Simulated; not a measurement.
# LiF: a listed cell, distorted in several ways, part 2 of 2

Aim: see how energy, forces, stress and gap of LiF answer to moves of single atoms, further strains and shifts, distortions that keep the symmetry. Nothing is relaxed unless a step says so.

DFT PBEsol, scalar-relativistic, plane waves, PAW.

**6. A change within the space group**

What differs from the listed cell: strain xx, yy, zz, yz, xz, xy = -4.9, -4.9, +1.1, +0.0, +0.0, +0.0 %; atoms moved by 0.06 Å root mean square, at most 0.06 Å.

input.yaml

```yaml
crystal:
  lattice:
    - [2.9113516886, 0.0, 0.0]
    - [-1.4556758443, 2.5213045217, 0.0]
    - [0.0, 0.0, 4.8608300925]
  atoms:
    - { symbol: Li, position: [0.33333333, 0.66666667, 0.3936352147] }
    - { symbol: Li, position: [0.66666667, 0.33333333, 0.8936352147] }
    - { symbol: F, position: [0.33333333, 0.66666667, 0.9813627853] }
    - { symbol: F, position: [0.66666667, 0.33333333, 0.4813627853] }
basis:
  ecutwfc: 420
kpoints:
  mp_grid: { grid: [9, 9, 6] }
hamiltonian:
  xc: pbesol
scf:
  occupations: { method: gaussian, width: 0.02 }
output:
  forces: true
  stress: true
  eigenvalues: true
```

Launch:

```
$ dft run input.yaml --threads 1 --pin off --max-ram 1331MiB --backend cpu --events-out ev --progress --plain --runs-dir out
```

The program printed, shortened:

```text
Warning: RAYON_NUM_THREADS=1 ignored (pool sized by the plan → 1); use --threads N
[...]
Pseudopotentials: kind: paw
Pseudopotential: Li, paw, valence charge 3, recommended cutoff 420 eV (normal), Li.paw
Pseudopotential: F, paw, valence charge 7, recommended cutoff 420 eV (normal), F.paw
Functional definition: PBEsol
[...]
Crystal: 4 atoms, lattice volume = 35.680 Å³
Basis set: ecut = 420 eV, 701 PW (Γ), exchange–correlation on 40×40×72 points (8 copies of the dense FFT grid, shifted against one another)
Bands: 14, of which v1, the nominal top of the filled ones, is band 10 counted from 1 (9 counted from 0)
Symmetry: 12 space group operations
Space group: P63mc (ITA 186), of the structure as read, at distance tolerance 3.3e-5 Å
k-points: 48 of 486 (time reversal used)
[...]
SCF iter   1: F=—  HF=-2012.795325 eV  |F-HF|=—  |Δ(HF+E_count)|=         —  Δρ=1.41e-2  dr2=4.40e-2  ethr=1.77e-3  ⟨swp⟩=5.9  Hψ=3284  notcnv=0
[...]
SCF iter   6: F=-2012.780635 eV  HF=-2012.780635 eV  |F-HF|=9.80e-10  |Δ(HF+E_count)|=   6.19e-8  Δρ=4.67e-6  dr2=3.51e-9  ethr=5.00e-10  ⟨swp⟩=4.1  Hψ=2603  notcnv=0
[...]
SCF converged after 6 iterations
Free energy (F): -2012.780635 eV
[...]
E sigma→0 (E₀):  -2012.780635 eV
Fermi energy:    3.914589 eV
[...]
--- Forces (eV/Å), atoms counted from 1 ---
  atom   1  Li    -0.00000000     0.00000000    -0.53644356
  atom   2  Li    -0.00000000    -0.00000000    -0.53644356
  atom   3  F     -0.00000000     0.00000000     0.53644717
  atom   4  F      0.00000000    -0.00000000     0.53644717
[...]
--- Stress (GPa, compression-positive) ---
       15.100984      -0.000000      -0.000000
       -0.000000      15.100984       0.000000
       -0.000000       0.000000       0.092375
  P = ⅓ Tr σ = 10.0981 GPa (100.981 kbar)
--- Band table (eV; the first three rows and the last of 48) ---
  k-point 0: bands = ["-39.6457", "-39.5937", "-19.6755", "-19.3863", "-2.8087", "-0.6882", "-0.6882", "-0.4142", "-0.4142", "-0.1685", "7.9977", "12.1202", "15.8807", "19.6338"]
[...]
```

It took 5.7 s on 1 thread of an x86-64 CPU, shared host; peak memory 0.32 GiB.

**7. Changed: symmetry.detect false, mp_grid.shift [0.5, 0.5, 0.5]**

input.yaml, as its differences from that of step 6:

```diff
@@ -10,2 +10,3 @@
     - { symbol: F, position: [0.66666667, 0.33333333, 0.4813627853] }
+  symmetry: { detect: false }
 basis:
@@ -13,3 +14,3 @@
 kpoints:
-  mp_grid: { grid: [9, 9, 6] }
+  mp_grid: { grid: [9, 9, 6], shift: [0.5, 0.5, 0.5] }
 hamiltonian:
@@ -20,3 +21,3 @@
   forces: true
+  eigenvalues: true
   stress: true
-  eigenvalues: true
```

Launch:

```
$ dft run input.yaml --threads 1 --pin off --max-ram 1331MiB --backend cpu --events-out ev --progress --plain --runs-dir out
```

The program printed, shortened:

```text
Warning: RAYON_NUM_THREADS=1 ignored (pool sized by the plan → 1); use --threads N
[...]
[... 4 set-up lines as earlier in the session ...]
[...]
Crystal: 4 atoms, lattice volume = 35.680 Å³
Basis set: ecut = 420 eV, 701 PW (Γ), exchange–correlation on 40×40×72 points (8 copies of the dense FFT grid, shifted against one another)
Bands: 14, of which v1, the nominal top of the filled ones, is band 10 counted from 1 (9 counted from 0)
Symmetry: 1 space group operations
k-points: 243 of 486 (time reversal used)
[...]
SCF iter   1: F=—  HF=-2012.795369 eV  |F-HF|=—  |Δ(HF+E_count)|=         —  Δρ=1.41e-2  dr2=4.39e-2  ethr=1.77e-3  ⟨swp⟩=6.0  Hψ=16686  notcnv=0
[...]
SCF iter   6: F=-2012.780630 eV  HF=-2012.780630 eV  |F-HF|=8.88e-10  |Δ(HF+E_count)|=   6.48e-8  Δρ=4.59e-6  dr2=3.49e-9  ethr=5.00e-10  ⟨swp⟩=4.0  Hψ=13124  notcnv=0
[...]
SCF converged after 6 iterations
Free energy (F): -2012.780630 eV
[...]
E sigma→0 (E₀):  -2012.780630 eV
Fermi energy:    3.956833 eV
[...]
--- Forces (eV/Å), atoms counted from 1 ---
  atom   1  Li    -0.00000625     0.00000342    -0.53644595
  atom   2  Li     0.00000618    -0.00000339    -0.53644765
  atom   3  F     -0.00000050    -0.00000235     0.53644751
  atom   4  F      0.00000044     0.00000253     0.53645018
[...]
--- Stress (GPa, compression-positive) ---
       15.099597       0.000340       0.000000
        0.000340      15.099927       0.000000
        0.000000       0.000000       0.092593
  P = ⅓ Tr σ = 10.0974 GPa (100.974 kbar)
--- Band table (eV; the first three rows and the last of 243) ---
  k-point 0: bands = ["-39.6389", "-39.5908", "-19.6610", "-19.3928", "-2.7036", "-0.7869", "-0.7715", "-0.5703", "-0.4550", "-0.2258", "8.2836", "12.0827", "15.8984", "18.9535"]
[...]
```

It took 23 s on 1 thread of an x86-64 CPU, shared host; peak memory 0.43 GiB.

```tsv
run	ending	energy change	pressure (GPa)	gap (eV)	force (eV/Å)	cycles	time
step 6	converged	0	10.1	8.17	0.54	6	5.7 s
variant	converged	0.0 meV/atom	10.1	8.36	0.54	6	23 s
```

Changing the use of symmetry and k-point mesh moves the energy by 0.0 meV/atom, and the gap on the mesh goes from 8.17 to 8.36 eV. The energy is not variational in the mesh, so the sign tells nothing. A gap read on a mesh depends on which points the mesh holds, and a coarse mesh shifts the density too. Cost: 23 s against 5.7 s.

**8. A single atom displaced**

What differs from the listed cell: atom 3 (F) moved by 0.23 Å.

input.yaml

```yaml
crystal:
  lattice:
    - [3.0609398175, 0.0, 0.0]
    - [-1.5304699087, 2.6508516414, 0.0]
    - [0.0, 0.0, 4.80732457]
  atoms:
    - { symbol: Li, position: [0.33333333, 0.66666667, 0.38115426] }
    - { symbol: Li, position: [0.66666667, 0.33333333, 0.88115426] }
    - { symbol: F, position: [0.2881539566, 0.6590276156, 1.0323058819] }
    - { symbol: F, position: [0.66666667, 0.33333333, 0.49384374] }
basis:
  ecutwfc: 420
kpoints:
  mp_grid: { grid: [9, 9, 6] }
hamiltonian:
  xc: pbesol
scf:
  occupations: { method: gaussian, width: 0.02 }
output:
  forces: true
  stress: true
  eigenvalues: true
```

Launch:

```
$ dft run input.yaml --threads 1 --pin off --max-ram 1331MiB --backend cpu --events-out ev --progress --plain --runs-dir out
```

The program printed, shortened:

```text
Warning: RAYON_NUM_THREADS=1 ignored (pool sized by the plan → 1); use --threads N
[...]
[... 4 set-up lines as earlier in the session ...]
[...]
Crystal: 4 atoms, lattice volume = 39.007 Å³
Basis set: ecut = 420 eV, 761 PW (Γ), exchange–correlation on 48×48×72 points (8 copies of the dense FFT grid, shifted against one another)
Bands: 14, of which v1, the nominal top of the filled ones, is band 10 counted from 1 (9 counted from 0)
[... 1 set-up line as earlier in the session ...]
Space group: P1 (ITA 1), of the structure as read, at distance tolerance 3.4e-5 Å
k-points: 244 of 486 (time reversal used)
[...]
SCF iter   1: F=—  HF=-2012.886345 eV  |F-HF|=—  |Δ(HF+E_count)|=         —  Δρ=1.29e-2  dr2=3.95e-2  ethr=1.77e-3  ⟨swp⟩=6.0  Hψ=16480  notcnv=0
[...]
SCF iter   6: F=-2012.872981 eV  HF=-2012.872981 eV  |F-HF|=1.31e-9  |Δ(HF+E_count)|=   1.96e-8  Δρ=1.34e-5  dr2=4.69e-8  ethr=5.00e-10  ⟨swp⟩=2.0  Hψ=11738  notcnv=0
[...]
SCF converged after 6 iterations
Free energy (F): -2012.872981 eV
[...]
E sigma→0 (E₀):  -2012.872981 eV
Fermi energy:    3.036705 eV
[...]
--- Forces (eV/Å), atoms counted from 1 ---
  atom   1  Li     0.02894032     0.00493805     0.66177576
  atom   2  Li    -0.33657147    -0.12773775     0.28190565
  atom   3  F      0.35106845     0.13606678    -1.46148857
  atom   4  F     -0.04343697    -0.01326788     0.51777831
[...]
--- Stress (GPa, compression-positive) ---
        1.194533       1.142902       1.118178
        1.142918       0.596525       0.364094
        1.118174       0.364097       6.548214
  P = ⅓ Tr σ = 2.7798 GPa (27.798 kbar)
--- Band table (eV; the first three rows and the last of 244) ---
  k-point 0: bands = ["-40.7679", "-40.1388", "-20.1089", "-19.8888", "-2.9515", "-1.2937", "-1.1484", "-0.9172", "-0.8372", "-0.7901", "6.8635", "11.2481", "14.3926", "17.8641"]
[...]
```

Run time: 22 s. Hardware: 1 thread of an x86-64 CPU, shared host; peak memory 0.44 GiB.

**9. Variant: occupations.width 0.15**

input.yaml, as its differences from that of step 8:

```diff
@@ -17,6 +17,6 @@
 scf:
-  occupations: { method: gaussian, width: 0.02 }
+  occupations: { method: gaussian, width: 0.15 }
 output:
   forces: true
+  eigenvalues: true
   stress: true
-  eigenvalues: true
```

Launch:

```
$ dft run input.yaml --threads 1 --pin off --max-ram 1331MiB --backend cpu --events-out ev --progress --plain --runs-dir out
```

The program printed, shortened:

```text
Warning: RAYON_NUM_THREADS=1 ignored (pool sized by the plan → 1); use --threads N
[...]
[... 4 set-up lines as earlier in the session ...]
[...]
Crystal: 4 atoms, lattice volume = 39.007 Å³
Basis set: ecut = 420 eV, 761 PW (Γ), exchange–correlation on 48×48×72 points (8 copies of the dense FFT grid, shifted against one another)
Bands: 14, of which v1, the nominal top of the filled ones, is band 10 counted from 1 (9 counted from 0)
[... 2 set-up lines as earlier in the session ...]
k-points: 244 of 486 (time reversal used)
[...]
SCF iter   1: F=—  HF=-2012.886411 eV  |F-HF|=—  |Δ(HF+E_count)|=         —  Δρ=1.29e-2  dr2=3.97e-2  ethr=1.77e-3  ⟨swp⟩=5.0  Hψ=16054  notcnv=0
[...]
SCF iter   6: F=-2012.872981 eV  HF=-2012.872981 eV  |F-HF|=3.52e-9  |Δ(HF+E_count)|=   3.09e-8  Δρ=1.23e-5  dr2=3.95e-8  ethr=5.00e-10  ⟨swp⟩=2.0  Hψ=11737  notcnv=0
[...]
SCF converged after 6 iterations
Free energy (F): -2012.872981 eV
[...]
E sigma→0 (E₀):  -2012.872981 eV
Fermi energy:    3.036701 eV
[...]
--- Forces (eV/Å), atoms counted from 1 ---
  atom   1  Li     0.02893990     0.00493801     0.66177101
  atom   2  Li    -0.33656941    -0.12773715     0.28190678
  atom   3  F      0.35106704     0.13606636    -1.46148593
  atom   4  F     -0.04343649    -0.01326775     0.51777877
[...]
--- Stress (GPa, compression-positive) ---
        1.194426       1.142895       1.118170
        1.142911       0.596420       0.364092
        1.118166       0.364095       6.548085
  P = ⅓ Tr σ = 2.7796 GPa (27.796 kbar)
--- Band table (eV; the first three rows and the last of 244) ---
  k-point 0: bands = ["-40.7679", "-40.1388", "-20.1089", "-19.8888", "-2.9515", "-1.2937", "-1.1484", "-0.9173", "-0.8372", "-0.7902", "6.8635", "11.2481", "14.3926", "17.8641"]
[...]
```

It took 22 s on 1 thread of an x86-64 CPU, shared host; peak memory 0.44 GiB.

```tsv
run	ending	energy change	pressure (GPa)	gap (eV)	force (eV/Å)	cycles	time
step 8	converged	0	2.8	7.65	1.51	6	22 s
variant	converged	0.0 meV/atom (σ→0)	2.8	7.65	1.51	6	22 s
```

The changed input (smearing) leaves the energy the same to the digits printed.

**10. Forces of step 8**

Sizes of the forces (eV/Å): Li1 0.66, Li2 0.46, F3 1.51, F4 0.52.

**11. Results**

This closing draws on all 2 parts.

| step | case | energy (meV/atom) | pressure (GPa) | largest force (eV/Å) | gap on the mesh (eV) |
| --- | --- | --- | --- | --- | --- |
| 2 | a distortion that keeps the symmetry | +0.0 | 0.6 | 0.69 | 7.63 |
| 4 | a change within the space group | +150.4 | 10.7 | 2.93 | 7.81 |
| 6 | a change within the space group | +38.7 | 10.1 | 0.54 | 8.17 |
| 8 | a single atom displaced | +15.6 | 2.8 | 1.51 | 7.65 |

Energies are counted from step 2, with the smearing taken to zero. 

Among the distorted cells of the listed formula and level the largest force, 2.93 eV/Å, comes in step 4, shared by 4 atoms. Among the distorted cells of the listed formula and level the gap runs from 7.63 eV to 8.17 eV.

These are semilocal Kohn-Sham gaps, which aren't the measured quantity. Such gaps usually fall short of the measured ones.
